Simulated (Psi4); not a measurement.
**HI (SMILES I): HF/def2-TZVPPD (core potential)**

What is the vertical singlet–triplet gap of HI at HF/def2-TZVPPD (core potential)? 

Program for the calculation: Psi4 1.11.

3 further runs of the same task are left out: 3 that didn't finish.

**Experimental background.**

From NIST CCCBDB, for the gas: dipole moment 0.45 D.

The results are compared with them further down.

## 1. Starting point

The species is HI (2 atoms), meant as a singlet with charge 0. As SMILES, `I`. The shape is that of a PBE0-D4/def2-TZVP optimisation.

Bond lengths: I1–H2 1.610 Å.

## 2. A single-point energy at HF/def2-TZVPPD (core potential)

job.json

```json
{
 "schema_name": "qcschema_input",
 "schema_version": 1,
 "molecule": {
  "schema_name": "qcschema_molecule",
  "schema_version": 2,
  "symbols": ["I", "H"],
  "geometry": [-1.2923837, 0.46449468, -0.65422318, 1.2923837, -0.46449468, 0.65422318],
  "molecular_charge": 0,
  "molecular_multiplicity": 1,
  "fix_symmetry": "c1"
 },
 "driver": "energy",
 "model": {
  "method": "scf",
  "basis": "def2-TZVPPD"
 },
 "keywords": {
  "reference": "rhf",
  "puream": true,
  "e_convergence": 1e-09,
  "d_convergence": 1e-08,
  "scf_type": "pk",
  "scf_properties": ["LOWDIN_CHARGES", "WIBERG_LOWDIN_INDICES", "QUADRUPOLE"]
 }
}
```

Started as:

```sh
$ psi4 --qcschema job.json -n 1 --memory 1600MB
```

stdout:

```text
[...]
    !!!  WARNING: ECP capability is in beta. Please check occupations closely.  !!!
[...]
  Running in c1 symmetry.
[...]
  Nuclear repulsion =    8.217251165212911
[...]
  Multiplicity = 1
[...]
  Nalpha       = 13
  Nbeta        = 13
[...]
    Number of basis functions: 76
[...]
   @RHF iter   1:  -297.02592777605133   -2.58927e+00   9.29530e-03 DIIS/ADIIS
[...]
   @RHF iter  12:  -297.24284068558939   -1.81899e-12   1.90287e-09 DIIS
[...]
    Orbital Energies [Eh]
    ---------------------
    Doubly Occupied:
       1A     -7.748579     2A     -5.602751     3A     -5.593762
       4A     -5.593762     5A     -2.299436     6A     -2.293947
       7A     -2.293947     8A     -2.284212     9A     -2.284212
      10A     -0.915429    11A     -0.531624    12A     -0.387222
      13A     -0.387222
[...]
  @RHF Final Energy:  -297.24284068558939
   => Energetics <=
    Nuclear Repulsion Energy =              8.2172511652129110
    One-Electron Energy =                -534.4879709344035064
    Two-Electron Energy =                 229.0278790836011922
    Total Energy =                       -297.2428406855893854
[...]
 Multipole Moments:
 ------------------------------------------------------------------------------------
     Multipole            Electronic (a.u.)      Nuclear  (a.u.)        Total (a.u.)
 ------------------------------------------------------------------------------------
 L = 1.  Multiply by 2.5417464519 to convert [e a0] to [Debye]
 Dipole X            :          0.0000000            0.0000000            0.0000000
 Dipole Y            :         -0.0000000           -0.0000000           -0.0000000
 Dipole Z            :         -2.2082311            2.4191337            0.2109027
 Magnitude           :                                                    0.2109027
 L = 2.  Multiply by 1.3450342976 to convert [e a0^2] to [Debye ang]
 Quadrupole XX       :        -21.5612261            0.0000000          -21.5612261
 Quadrupole XY       :          0.0000000           -0.0000000            0.0000000
[...]
```

The result, in JSON:

```text
{
 "driver": "energy",
 "model": {
  "method": "scf",
  "basis": "def2-TZVPPD"
 },
 "success": true,
 "return_result": -297.2428406855894,
 "properties": {
  "calcinfo_nbasis": 76,
  "calcinfo_nmo": 76,
  "calcinfo_nalpha": 13,
  "calcinfo_nbeta": 13,
  "calcinfo_natom": 2,
  "nuclear_repulsion_energy": 8.217251165212911,
  "return_energy": -297.2428406855894,
  "scf_one_electron_energy": -534.4879709344035,
  "scf_two_electron_energy": 229.0278790836012,
  "scf_dipole_moment": [7.02213673650999e-09, -4.506802234873382e-09, 0.21090265590921753],
  "scf_total_energy": -297.2428406855894,
  "scf_iterations": 12
 }
}
```

It took 3.6 s on 1 thread of Intel Xeon Platinum 8375C at 2.90GHz (Ice Lake), shared host; peak memory 0.26 GiB.

## 3. The triplet, same level

hi.xyz

```xyz
2
HI
I     -0.683900     0.245800    -0.346200
H      0.683900    -0.245800     0.346200
```

run.py

```python
import psi4

psi4.set_memory('1600 MB')
psi4.set_num_threads(1)
psi4.set_output_file('run.log', False)

with open('hi.xyz') as f:
    atoms = ''.join(f.readlines()[2:])
m = psi4.geometry('0 3\n' + atoms + 'symmetry c1\nno_reorient\nno_com')

options = {'reference': 'uhf', 'puream': True, 'e_convergence': 1e-09, 'd_convergence': 1e-08, 'scf_type': 'pk', 'maxiter': 200}
psi4.set_options(options)

result, w = psi4.energy('scf/def2-TZVPPD', molecule=m, return_wfn=True)
psi4.oeprop(w, 'MAYER_INDICES', 'DIPOLE', 'WIBERG_LOWDIN_INDICES', title='SCF')
print(f'scf/def2-TZVPPD energy: {result:.10f} Eh')
```

Started as:

```sh
$ python run.py
```

run.log:

```text
[...]
    !!!  WARNING: ECP capability is in beta. Please check occupations closely.  !!!
[...]
  Running in c1 symmetry.
[...]
  Nuclear repulsion =    8.217251164594733
[...]
  Multiplicity = 3
[...]
  Nalpha       = 14
  Nbeta        = 12
[...]
    Number of basis functions: 76
[...]
   @UHF iter   1:  -296.91085582112328   -2.50159e+00   8.16840e-03 DIIS/ADIIS
[...]
   @UHF iter  16:  -297.07390948377815   -9.49285e-12   6.93342e-09 DIIS
[...]
   @S^2 Observed:                2.018414734E+00
[...]
    Orbital Energies [Eh]
    ---------------------
    Alpha Occupied:
       1A     -7.800027     2A     -5.660518     3A     -5.644161
       4A     -5.638140     5A     -2.353787     6A     -2.348071
       7A     -2.343204     8A     -2.332642     9A     -2.330365
      10A     -0.991549    11A     -0.595369    12A     -0.496653
      13A     -0.435155    14A     -0.205258
    Alpha Virtual:
      15A      0.050878    16A      0.052923    17A      0.055793
      18A      0.078886    19A      0.144044    20A      0.148716
      21A      0.149879    22A      0.155387    23A      0.211453
      24A      0.246913    25A      0.299259    26A      0.314451
[...]
  @UHF Final Energy:  -297.07390948377815
   => Energetics <=
    Nuclear Repulsion Energy =              8.2172511645947335
    One-Electron Energy =                -533.2673426010890125
    Two-Electron Energy =                 227.9761819527161606
    Total Energy =                       -297.0739094837781522
  UHF NO Occupations:
  HONO-2 :   12  A 1.9949650
  HONO-1 :   13  A 1.0000000
[...]
 Multipole Moments:
 ------------------------------------------------------------------------------------
     Multipole            Electronic (a.u.)      Nuclear  (a.u.)        Total (a.u.)
 ------------------------------------------------------------------------------------
 L = 1.  Multiply by 2.5417464519 to convert [e a0] to [Debye]
 Dipole X            :         30.8066709          -31.0172087           -0.2105379
 Dipole Y            :        -11.0722031           11.1478724            0.0756692
 Dipole Z            :         15.5947792          -15.7013564           -0.1065772
 Magnitude           :                                                    0.2478119
[...]
```

The script printed:

```text
scf/def2-TZVPPD energy: -297.0739094838 Eh
```

Wall time 3.3 s (1 thread of Intel Xeon Platinum 8375C at 2.90GHz (Ice Lake), shared host); peak memory 0.26 GiB.

## 4. What came out

Level: HF/def2-TZVPPD (core potential).

| quantity | value |
| --- | --- |
| singlet: total energy | -297.24284 Eh |
| singlet: dipole moment | 0.54 D |
| singlet: HOMO energy | -10.54 eV |
| singlet: LUMO energy | 1.41 eV |
| singlet: HOMO–LUMO gap | 11.95 eV |
| triplet: total energy | -297.07391 Eh |
| triplet: dipole moment | 0.63 D |
| triplet: HOMO energy (highest over α and β) | -5.59 eV |
| triplet: LUMO energy (lowest over α and β) | -1.93 eV |
| triplet: ⟨S²⟩ | 2.018 |
| vertical energy of the triplet above the singlet | 4.597 eV |

In words: At this shape the triplet lies 4.60 eV (444 kJ/mol) above the singlet. At HF/def2-TZVPPD: Experiment gives 0.45 D for the dipole moment (NIST CCCBDB), so the computed value is 0.09 D (19 %) too high.
